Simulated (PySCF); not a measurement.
# C2H3FGaN (SMILES F[CH]1N=[CH][GaH]1) at SVWN5/6-31G(d) (spherical functions)

Aim: the vertical ionisation energy of C2H3FGaN at SVWN5/6-31G* (spherical functions), from 2 runs. The job is set up through a Python script.

The calculation is run with PySCF 2.14.0.

### Step 1. The molecule

C2H3FGaN: 8 atoms, total charge 0, spin state singlet. SMILES: `F[CH]1N=[CH][GaH]1`. The shape is that of a PBE0-D4/def2-TZVP optimisation.

Bond lengths: F1–C2 1.370 Å, C2–N3 1.456 Å, N3–C4 1.281 Å, C2–Ga5 2.045 Å, C4–Ga5 1.992 Å, C2–H6 1.093 Å, C4–H7 1.091 Å, Ga5–H8 1.568 Å. Some angles: F1–C2–N3 111.4°, F1–C2–Ga5 120.1°, N3–C2–Ga5 87.3°, C2–N3–C4 109.0°, N3–C4–Ga5 94.6°, C2–Ga5–C4 67.1°, F1–C2–H6 107.7°, N3–C2–H6 109.0°, Ga5–C2–H6 119.0°, N3–C4–H7 119.1°.

### Step 2. A single-point energy at SVWN5/6-31G(d) (spherical functions)

Input file input.xyz:

```xyz
8
C2H3FGaN
F     -2.111100    -0.029000     0.445400
C     -0.833000     0.462900     0.394800
N      0.096100    -0.395800     1.114700
C      1.138600    -0.581000     0.393600
Ga     0.319400     0.154000    -1.266300
H     -0.838400     1.451700     0.860600
H      1.997700    -1.096100     0.825400
H      0.322800    -0.023900    -2.824000
```

Input file input.py:

```python
from pyscf import gto, dft

mol = gto.M(
    atom='input.xyz',
    spin=0,
    basis='6-31g*',
    max_memory=1860,
    verbose=4,
)

calc0 = dft.RKS(mol, xc='svwn')
calc0.conv_tol = 1e-10
calc0.grids.level = 1
calc0.kernel()
if not calc0.converged:
    calc0 = calc0.newton().run(calc0.mo_coeff, calc0.mo_occ)

etot = calc0.e_tot
print('E = %.10f Eh' % etot)
```

Launch:

```console
$ OMP_NUM_THREADS=1 python input.py
```

Output:

```text
PySCF version 2.14.0

[INPUT] num. atoms = 8
[INPUT] num. electrons = 62
[INPUT] charge = 0
[INPUT] spin (= nelec alpha-beta = 2S) = 0
[INPUT] symmetry False subgroup None
[INPUT] Mole.unit = angstrom
[INPUT] Symbol           X                Y                Z      unit          X                Y                Z       unit  Magmom
[INPUT]  1 F     -2.111100000000  -0.029000000000   0.445400000000 AA   -3.989400821569  -0.054802057612   0.841684015881 Bohr   0.0
[INPUT]  2 C     -0.833000000000   0.462900000000   0.394800000000 AA   -1.574141861763   0.874754223061   0.746063873978 Bohr   0.0
[INPUT]  3 N      0.096100000000  -0.395800000000   1.114700000000 AA    0.181602680571  -0.747953600103   2.106477711053 Bohr   0.0
[INPUT]  4 C      1.138600000000  -0.581000000000   0.393600000000 AA    2.151642165430  -1.097930878372   0.743796202629 Bohr   0.0
[INPUT]  5 Ga     0.319400000000   0.154000000000  -1.266300000000 AA    0.603578524186   0.291017823183  -2.392960191537 Bohr   0.0
[INPUT]  6 H     -0.838400000000   1.451700000000   0.860600000000 AA   -1.584346382835   2.743315415031   1.626298302801 Bohr   0.0
[INPUT]  7 H      1.997700000000  -1.096100000000   0.825400000000 AA    3.775105879044  -2.071328805136   1.559779943216 Bohr   0.0
[INPUT]  8 H      0.322800000000  -0.023900000000  -2.824000000000 AA    0.610003593010  -0.045164454377  -5.336586575772 Bohr   0.0

nuclear repulsion = 320.187661809356
number of shells = 42
number of NR pGTOs = 215
number of NR cGTOs = 94
basis = 6-31g*
ecp = {}

******** <class 'pyscf.dft.rks.RKS'> ********
method = RKS
initial guess = minao
damping factor = 0
level_shift factor = 0
DIIS = <class 'pyscf.scf.diis.CDIIS'>
diis_start_cycle = 1
diis_space = 8
diis_damp = 0
SCF conv_tol = 1e-10
SCF conv_tol_grad = None
SCF max_cycles = 50
direct_scf = True
direct_scf_tol = 1e-13
XC library pyscf.dft.libxc version 7.0.0
    S. Lehtola, C. Steigemann, M. J.T. Oliveira, and M. A.L. Marques.,  SoftwareX 7, 1–5 (2018)
XC functionals = svwn
    P. A. M. Dirac.,  Math. Proc. Cambridge Philos. Soc. 26, 376 (1930)
    F. Bloch.,  Z. Phys. 57, 545 (1929)
    S. H. Vosko, L. Wilk, and M. Nusair.,  Can. J. Phys. 58, 1200 (1980)
radial grids:
    Treutler-Ahlrichs [JCP 102, 346 (1995); DOI:10.1063/1.469408] (M4) radial grids

becke partition: Becke, JCP 88, 2547 (1988); DOI:10.1063/1.454033
pruning grids: <function nwchem_prune>
grids dens level: 1
symmetrized grids: False
atomic radii adjust function: <function treutler_atomic_radii_adjust>
small_rho_cutoff = 0
Set gradient conv threshold to 1e-05
Initial guess from minao.
tot grids = 35616
init E= -2152.29906422538
  HOMO = -0.259860900951987  LUMO = -0.135198879858018  gap/eV = 3.39223
cycle= 1 E= -2152.18092406776  delta_E= 0.118  |g|= 0.888  |ddm|=  3.1
  HOMO = -0.158621823353666  LUMO = -0.11331298150261  gap/eV = 1.23292
cycle= 2 E= -2151.49837139987  delta_E= 0.683  |g|= 1.94  |ddm|= 2.67
  HOMO = -0.224264599260823  LUMO = -0.116294757474722  gap/eV = 2.93801
cycle= 3 E= -2152.2147317529  delta_E= -0.716  |g|= 0.542  |ddm|=  2.5
  HOMO = -0.198889713265773  LUMO = -0.104634315010832  gap/eV = 2.56482
cycle= 4 E= -2152.28663928277  delta_E= -0.0719  |g|= 0.146  |ddm|= 0.573
  HOMO = -0.204927123137815  LUMO = -0.112528077171248  gap/eV = 2.51431
cycle= 5 E= -2152.28899792923  delta_E= -0.00236  |g|= 0.106  |ddm|= 0.257
  HOMO = -0.206851667116694  LUMO = -0.114226202465561  gap/eV = 2.52047
cycle= 6 E= -2152.2918309326  delta_E= -0.00283  |g|= 0.0212  |ddm|= 0.112
  HOMO = -0.205438339934876  LUMO = -0.11248322558061  gap/eV = 2.52944
cycle= 7 E= -2152.29194841705  delta_E= -0.000117  |g|= 0.00762  |ddm|= 0.034
  HOMO = -0.205678443502186  LUMO = -0.112463009289661  gap/eV = 2.53652
cycle= 8 E= -2152.29196453507  delta_E= -1.61e-05  |g|= 0.00207  |ddm|= 0.0111
  HOMO = -0.205746790605196  LUMO = -0.112522029770854  gap/eV = 2.53677
cycle= 9 E= -2152.2919653011  delta_E= -7.66e-07  |g|= 0.000409  |ddm|= 0.00232
  HOMO = -0.205771991377286  LUMO = -0.11253019415386  gap/eV = 2.53724
cycle= 10 E= -2152.29196534381  delta_E= -4.27e-08  |g|= 0.000222  |ddm|= 0.000773
  HOMO = -0.205766673782895  LUMO = -0.112526622320013  gap/eV = 2.53719
cycle= 11 E= -2152.29196535627  delta_E= -1.25e-08  |g|= 5.06e-05  |ddm|= 0.000265
  HOMO = -0.205765192246233  LUMO = -0.112525203942806  gap/eV = 2.53719
cycle= 12 E= -2152.29196535691  delta_E= -6.39e-10  |g|= 1.66e-05  |ddm|= 8.25e-05
  HOMO = -0.205764843876433  LUMO = -0.112525603425047  gap/eV = 2.53717
cycle= 13 E= -2152.29196535698  delta_E= -7.09e-11  |g|= 4.1e-06  |ddm|= 2.46e-05
  HOMO = -0.205765073902361  LUMO = -0.112525397469661  gap/eV = 2.53718
Extra cycle  E= -2152.29196535697  delta_E= 1.36e-11  |g|= 6.95e-06  |ddm|= 1.12e-05
converged SCF energy = -2152.29196535697
E = -2152.2919653570 Eh
```

Wall time 3.9 s (1 thread of Arm Neoverse V2, shared host); peak memory 0.24 GiB.

### Step 3. The doublet cation

Input file run.py:

```python
from pyscf import gto, dft

mol = gto.Mole()
mol.atom = '''
F       -2.111100      -0.029000       0.445400
C       -0.833000       0.462900       0.394800
N        0.096100      -0.395800       1.114700
C        1.138600      -0.581000       0.393600
Ga       0.319400       0.154000      -1.266300
H       -0.838400       1.451700       0.860600
H        1.997700      -1.096100       0.825400
H        0.322800      -0.023900      -2.824000
'''
mol.max_memory = 1860
mol.basis = '6-31g*'
mol.verbose = 3
mol.charge = 1
mol.spin = 1
mol.build()

mf = dft.UKS(mol, xc='svwn')
mf.grids.level = 1
mf.conv_tol = 1e-10
mf.kernel()
if not mf.converged:
    mf = mf.newton().run(mf.mo_coeff, mf.mo_occ)

e_final = mf.e_tot
print('E = %.10f Eh' % e_final)
```

Launch:

```console
$ OMP_NUM_THREADS=1 python run.py
```

Output:

```text
converged SCF energy = -2151.96901771255  <S^2> = 0.75300704  2S+1 = 2.0030048
E = -2151.9690177126 Eh
```

It took 6 s on 1 thread of Arm Neoverse V2, shared host; peak memory 0.24 GiB.

### Step 4. Results

Level: SVWN5/6-31G* (spherical functions).

| quantity | value |
| --- | --- |
| singlet C2H3FGaN: total energy | -2152.29197 Eh |
| singlet C2H3FGaN: dipole moment | 2.21 D |
| singlet C2H3FGaN: HOMO energy | -5.60 eV |
| singlet C2H3FGaN: LUMO energy | -3.06 eV |
| singlet C2H3FGaN: HOMO–LUMO gap | 2.54 eV |
| doublet cation: total energy | -2151.96902 Eh |
| doublet cation: HOMO energy (highest over α and β) | -12.46 eV |
| doublet cation: LUMO energy (lowest over α and β) | -11.99 eV |
| doublet cation: ⟨S²⟩ | 0.753 |
| vertical ionisation energy (to the doublet cation) | 8.788 eV |

What this shows: The vertical ionisation energy comes to 8.79 eV (848 kJ/mol). −ε(HOMO) before ionisation, 5.60 eV, is 3.19 eV below this ionisation energy. Mulliken charges (doublet cation) run from -0.17 on F1 to +0.29 on H7.
